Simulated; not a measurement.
# Hf2S: a closer look at a trial structure, part 3 of 3

This session takes a relaxed cell of Hf2S and sets out to see whether it has a gap, which orbitals make up the states near it and how charge is shared, tighten the relaxation and compute its phonons.

DFT PBE, scalar-relativistic, plane waves, PAW. The steps go on from the part before.

## (6) Zone-centre modes

Contents of input.yaml:

```yaml
crystal:
  lattice:
    - [3.3825032286, -2.9e-09, 0.0]
    - [-1.6912516118, 2.9293337258, 0.0]
    - [0.0, 0.0, 11.8457467302]
  atoms:
    - { symbol: Hf, position: [0.6666666667, 0.3333333333, 0.8993835744] }
    - { symbol: Hf, position: [0.3333333333, 0.6666666667, 0.3993835744] }
    - { symbol: Hf, position: [0.6666666667, 0.3333333333, 0.6006164256] }
    - { symbol: Hf, position: [0.3333333333, 0.6666666667, 0.1006164256] }
    - { symbol: S, position: [0.0, 0.0, 0.75] }
    - { symbol: S, position: [0.0, 0.0, 0.25] }
basis:
  ecutwfc: 420
kpoints:
  mp_grid: { grid: [12, 12, 4] }
hamiltonian:
  xc: pbe
scf:
  occupations: { method: fermi_dirac, width: 0.15 }
output:
  eigenvalues: true
phonons:
  method: dfpt
  eigenvectors: true
```

Command:

```console
$ dft run input.yaml --threads 1 --pin off --max-ram 2560MiB --backend cpu --events-out ev --progress --plain --runs-dir out
```

Log:

```text
Warning: RAYON_NUM_THREADS=1 ignored (pool sized by the plan → 1); use --threads N
band count auto-derived: 71 (N_el = 116.0; filled up to band 58; 70 by the electrons, moments and atoms)
Engine: dft, x86_64-unknown-linux-gnu
Pseudopotentials: kind: paw
Pseudopotential: Hf, paw, valence charge 26, recommended cutoff 420 eV (normal), Hf.paw
Pseudopotential: S, paw, valence charge 6, recommended cutoff 420 eV (normal), S.paw
Functional definition: PBE
  parameter kappa = 0.804
  parameter beta = 0.06672455060314922
  exchange = pbe_x(kappa = kappa, mu = beta*pi^2/3)
  correlation = pbe_c(beta = beta)
Crystal: 6 atoms, lattice volume = 117.373 Å³
Basis set: ecut = 420 eV, 2307 PW (Γ), exchange–correlation on 48×48×160 points (8 copies of the dense FFT grid, shifted against one another)
Bands: 71, of which v1, the nominal top of the filled ones, is band 58 counted from 1 (57 counted from 0)
Symmetry: 24 space group operations
k-points: 164 of 576 (irreducible under 2 space group operations, time reversal used)
Non-local potential: Hf, projectors of the file, l = 0: 3, l = 1: 2, l = 2: 2, l = 3: 3
Non-local potential: S, projectors of the file, l = 0: 2, l = 1: 2, l = 2: 2
PAW form: soft (Blöchl's): semilocal exchange-correlation on the pseudo side does not see the compensation charge
PAW one-centre angular grid: Hf, 590 points (default); XC on 64 Gauss nodes
PAW one-centre angular grid: S, 110 points (default); XC on 64 Gauss nodes
Initial density: superposition of atomic densities (neutral atoms: chi_scale 0, normalization atom), corrected by the library's trained network
Initial wavefunctions: pseudopotential atomic-orbital guess
Functional: x = pbe(κ = 0.804, μ = 0.2195149727645171), c = pbe(β = 0.06672455060314922)
SCF iter   1: F=—  HF=-64695.822176 eV  |F-HF|=—  |Δ(HF+E_count)|=         —  Δρ=4.52e-3  dr2=3.07e-2  ethr=1.77e-3  ⟨swp⟩=5.0  Hψ=37678  notcnv=0
preconditioner: auto → Kerker (q_TF=auto, 2.723 Å⁻¹)  [metal: Δε(μ)=0.036 eV  Ē_g=17.261 eV  σ=0.150 eV  W_gap=0.06  n_scr=52 (ndim 8)  ℏωp=35.6 eV  f_vac=0.000  D(μ)=2.59/eV (n_scr^D=6)]
SCF iter   2: F=—  HF=-64695.820529 eV  |F-HF|=—  |Δ(HF+E_count)|=   1.65e-3  Δρ=2.89e-3  dr2=1.52e-2  ethr=2.65e-5  ⟨swp⟩=2.0  Hψ=14358  notcnv=0
SCF iter   3: F=—  HF=-64695.818797 eV  |F-HF|=—  |Δ(HF+E_count)|=   1.73e-3  Δρ=7.07e-4  dr2=1.66e-3  ethr=1.31e-5  ⟨swp⟩=2.0  Hψ=18523  notcnv=0
SCF iter   4: F=—  HF=-64695.818124 eV  |F-HF|=—  |Δ(HF+E_count)|=   6.72e-4  Δρ=4.88e-4  dr2=5.93e-4  ethr=1.44e-6  ⟨swp⟩=2.0  Hψ=18216  notcnv=0
SCF iter   5: F=—  HF=-64695.818095 eV  |F-HF|=—  |Δ(HF+E_count)|=   2.94e-5  Δρ=1.88e-4  dr2=5.45e-5  ethr=5.11e-7  ⟨swp⟩=2.4  Hψ=16632  notcnv=0
SCF iter   6: F=—  HF=-64695.818091 eV  |F-HF|=—  |Δ(HF+E_count)|=   3.64e-6  Δρ=5.07e-5  dr2=4.52e-6  ethr=4.70e-8  ⟨swp⟩=2.1  Hψ=16387  notcnv=0
SCF iter   7: F=—  HF=-64695.818103 eV  |F-HF|=—  |Δ(HF+E_count)|=   1.15e-5  Δρ=1.13e-5  dr2=1.87e-7  ethr=3.89e-9  ⟨swp⟩=2.0  Hψ=18665  notcnv=0
SCF iter   8: F=—  HF=-64695.818103 eV  |F-HF|=—  |Δ(HF+E_count)|=   2.57e-8  Δρ=3.20e-6  dr2=1.25e-8  ethr=1.61e-10  ⟨swp⟩=2.0  Hψ=21544  notcnv=0
SCF iter   9: F=—  HF=-64695.818103 eV  |F-HF|=—  |Δ(HF+E_count)|=  6.40e-10  Δρ=8.74e-7  dr2=8.42e-10  ethr=1.07e-11  ⟨swp⟩=2.0  Hψ=21168  notcnv=0
SCF iter  10: F=—  HF=-64695.818103 eV  |F-HF|=—  |Δ(HF+E_count)|=  1.46e-11  Δρ=2.96e-7  dr2=1.23e-10  ethr=1.00e-12  ⟨swp⟩=2.0  Hψ=21132  notcnv=0
SCF iter  11: F=—  HF=-64695.818103 eV  |F-HF|=—  |Δ(HF+E_count)|=  8.00e-11  Δρ=7.29e-8  dr2=6.66e-12  ethr=1.00e-12  ⟨swp⟩=5.8  Hψ=64552  notcnv=0
SCF iter  12: F=-64695.818103 eV  HF=-64695.818103 eV  |F-HF|=7.28e-12  |Δ(HF+E_count)|=  7.28e-12  Δρ=2.57e-8  dr2=9.69e-13  ethr=1.00e-12  ⟨swp⟩=5.6  Hψ=50485  notcnv=0
SCF 1 converged in 12 iterations: F = -64695.818103 eV  dr2 = 9.69e-13
DFPT response loops at Γ: preconditioner auto → Kerker (q_TF=auto, 2.723 Å⁻¹) (partly filled bands, converged f_vac=0.000); β = 1.00, the filter's whole step (`scf.mixing.beta` (0.50) is not read by the response loops under this deck's `scf.mixing.preconditioner`; to damp them name `kerker` or `kerker_dos`, under which they read `scf.mixing.beta`, and type it under 1.00, their step now; both keys bind the ground state too); Broyden in place of MSR1
the response loops of the zone centre start from zero, take more passes and end by a threshold: the memory limit or budget leaves too little room for the subspace of the ground state's own states beside the solves, or none could be made (phonons.method)
SCF converged after 12 iterations
Free energy (F): -64695.818103 eV
Harris-Foulkes:  -64695.818103 eV  (|F-HF|=7.28e-12)
Internal energy: -64695.616074 eV  (E = F + TS)
E sigma→0 (E₀):  -64695.717089 eV
Entropy (-TS):   -0.202029 eV (-33.671 meV/atom)
Fermi energy:    18.137780 eV
--- Per-component energies (eV) ---
  E_band       = 38.398584
  E_kinetic    = 1909.279870
  E_local      = -22398.520578  (includes V_loc(G=0)·N_el)
  E_nonlocal   = -4921.968905
  E_hartree    = 10503.013469
  E_xc         = -1395.913439
  E_vxc        = -1241.974536  (∫ρ·V_xc dr)
  E_paw        = -28909.165301  (= ΣΔE_a)
  E_vpaw       = 5685.555884  (= ΣTr[D̂ρ^β])
  E_aug_tail   = -0.000002  (compensation charges beyond the density's cutoff)
  E_ewald      = -19482.341189
  E_smearing   = -0.202029  (= −TS)
  E_closure    = -0.000000  (closes the sum)
  Σ components = -64695.818103   (vs F -64695.818103, Δ=0.00e0)
--- Band table (eV; the first three rows and the last of 164) ---
  k-point 0: bands = ["-44.1192", "-44.1166", "-44.0775", "-44.0749", "-13.1264", "-13.0200", "-12.7044", "-12.6323", "-12.6323", "-12.6240", "-12.6240", "-12.5885", "-12.5416", "-12.5416", "-12.5331", "-12.5331", "2.7824", "2.8916", "5.9107", "5.9126", "5.9126", "5.9214", "5.9235", "5.9235", "5.9235", "5.9235", "5.9285", "5.9285", "5.9328", "5.9340", "5.9454", "5.9490", "5.9518", "5.9547", "5.9547", "5.9548", "5.9548", "5.9570", "5.9600", "5.9600", "5.9670", "5.9670", "5.9900", "5.9900", "5.9934", "5.9934", "10.3225", "11.2389", "13.5483", "14.7566", "14.7566", "14.9321", "14.9321", "15.1421", "16.4919", "17.9809", "18.1318", "18.6382", "18.6382", "18.7183", "18.7183", "19.0005", "19.0005", "20.0698", "20.0698", "20.5991", "20.9103", "20.9103", "21.2651", "21.3201", "21.3201"]
  k-point 1: bands = ["-44.1189", "-44.1170", "-44.0771", "-44.0752", "-13.1138", "-13.0399", "-12.6831", "-12.6312", "-12.6312", "-12.6253", "-12.6253", "-12.6025", "-12.5402", "-12.5402", "-12.5342", "-12.5342", "2.7980", "2.8753", "5.9117", "5.9138", "5.9138", "5.9188", "5.9208", "5.9208", "5.9249", "5.9249", "5.9279", "5.9279", "5.9336", "5.9355", "5.9437", "5.9474", "5.9540", "5.9555", "5.9555", "5.9562", "5.9562", "5.9572", "5.9600", "5.9600", "5.9656", "5.9656", "5.9900", "5.9900", "5.9934", "5.9934", "10.4260", "11.0561", "13.8072", "14.7807", "14.7807", "14.9030", "14.9047", "14.9047", "16.6298", "17.4454", "18.5787", "18.5787", "18.6624", "18.6624", "18.7614", "19.2442", "19.2442", "20.1248", "20.1248", "20.1833", "20.6102", "20.6102", "21.1270", "21.1270", "21.6914"]
  k-point 2: bands = ["-44.1180", "-44.1180", "-44.0762", "-44.0762", "-13.0803", "-13.0803", "-12.6394", "-12.6394", "-12.6284", "-12.6284", "-12.6284", "-12.6284", "-12.5371", "-12.5371", "-12.5371", "-12.5371", "2.8363", "2.8363", "5.9146", "5.9146", "5.9170", "5.9170", "5.9170", "5.9170", "5.9264", "5.9264", "5.9264", "5.9264", "5.9354", "5.9354", "5.9444", "5.9444", "5.9565", "5.9565", "5.9567", "5.9567", "5.9567", "5.9567", "5.9623", "5.9623", "5.9623", "5.9623", "5.9900", "5.9900", "5.9934", "5.9934", "10.7062", "10.7062", "14.3640", "14.3640", "14.8411", "14.8411", "14.8411", "14.8411", "16.9666", "16.9666", "18.5798", "18.5798", "18.5798", "18.5798", "19.4966", "19.4966", "19.7398", "19.7398", "19.7398", "19.7398", "20.7434", "20.7434", "20.7434", "20.7434", "22.3656"]
  k-point 163: bands = ["-44.0874", "-44.0874", "-44.0732", "-44.0732", "-12.9937", "-12.9937", "-12.9449", "-12.9449", "-12.8530", "-12.8530", "-12.6927", "-12.6927", "-12.6725", "-12.6725", "-12.6145", "-12.6145", "3.8828", "3.8828", "5.9191", "5.9191", "5.9278", "5.9278", "5.9311", "5.9311", "5.9358", "5.9358", "5.9375", "5.9375", "5.9454", "5.9454", "5.9469", "5.9469", "5.9516", "5.9516", "5.9562", "5.9562", "5.9596", "5.9596", "5.9623", "5.9623", "5.9704", "5.9704", "5.9749", "5.9749", "5.9961", "5.9961", "11.5241", "11.5241", "12.4408", "12.4408", "12.7897", "12.7897", "16.1313", "16.1313", "16.9056", "16.9056", "17.1285", "17.1285", "18.5378", "18.5378", "19.5094", "19.5094", "20.6997", "20.6997", "21.5042", "21.5042", "22.4068", "22.4068", "23.1877", "23.1877", "23.3721"]
--- Phonons (Γ-DFPT): 4 representative perturbations + reference, on 164 of 576 k-points (Σ response iterations 36) ---
  k mesh reduced under 2 symmetry operations, with k and −k counted as one. Each operation leaves every solved perturbation unchanged. A smaller set is not used because it would not reduce the number of displacements times k-points to solve
  ASR residual: 5.376e-4 → 0.000e0 eV/Å²; symmetrization residual: 5.692e-5 eV/Å²
  ASR residual per site (eV/Å²): 5.38e-4 5.38e-4 5.38e-4 5.38e-4 1.86e-4 1.86e-4
  Γ frequencies (cm⁻¹): 0.00 0.00 0.00 74.51 74.51 77.19 77.19 106.21 106.21 110.81 131.95 147.72 250.32 250.32 256.96 256.96 303.79 304.29
  non-analytic LO–TO correction: not included (Born effective charges unavailable; polar crystals: no LO–TO splitting at Γ)
```

Wall time 29 min (1 thread of Intel Xeon Platinum 8259CL at 2.50GHz (Skylake/Cascade Lake), shared host); peak memory 1.7 GiB.

Optical levels at the zone centre, without the three acoustic modes (i: imaginary):

```
cm⁻¹   meV  modes
  75   9.2      2
  77   9.6      2
 106  13.2      2
 111  13.7      1
 132  16.4      1
 148  18.3      1
 250  31.0      2
 257  31.9      2
 304  37.7      1
 304  37.7      1
```

Displacements in the lowest optical mode (75 cm⁻¹), eigenvector over the root of the mass, scaled so that the longest move is 1. It is one member of a degenerate level, so its direction within the level is arbitrary.

```
atom      x      y     z
 Hf1   0.04  -1.00  0.00
 Hf2  -0.04   1.00  0.00
 Hf3   0.04  -1.00  0.00
 Hf4  -0.04   1.00  0.00
  S5   0.04  -0.97  0.00
  S6  -0.04   0.97  0.00
```

Displacements in the highest mode (304 cm⁻¹), eigenvector over the root of the mass, scaled so that the longest move is 1.

```
atom     x     y      z
 Hf1  0.00  0.00   0.09
 Hf2  0.00  0.00  -0.09
 Hf3  0.00  0.00   0.09
 Hf4  0.00  0.00  -0.09
  S5  0.00  0.00  -1.00
  S6  0.00  0.00   1.00
```

## (7) Outcome

The summary covers parts 1 to 3.

| quantity | value |
| --- | --- |
| gap | none (metal) |
| states at the Fermi level | 2.45 per eV per cell |
| Bader charges | Hf +0.69, S -1.38 e |
| optical modes at Γ | 75 to 304 cm⁻¹ |

Bands cross the Fermi level: a metal at this level of theory. Of the projected weight within 0.25 eV of the Fermi level, the largest part is Hf 5d (94 %). Charge transfer between the atoms is strong (Bader charges up to 1.4 e). No zone-centre mode is imaginary. That tests stability at Γ alone. Spin-orbit coupling is left out, which matters for the bands of Hf. In a metal such response values depend on mesh and smearing, which were not converged here.
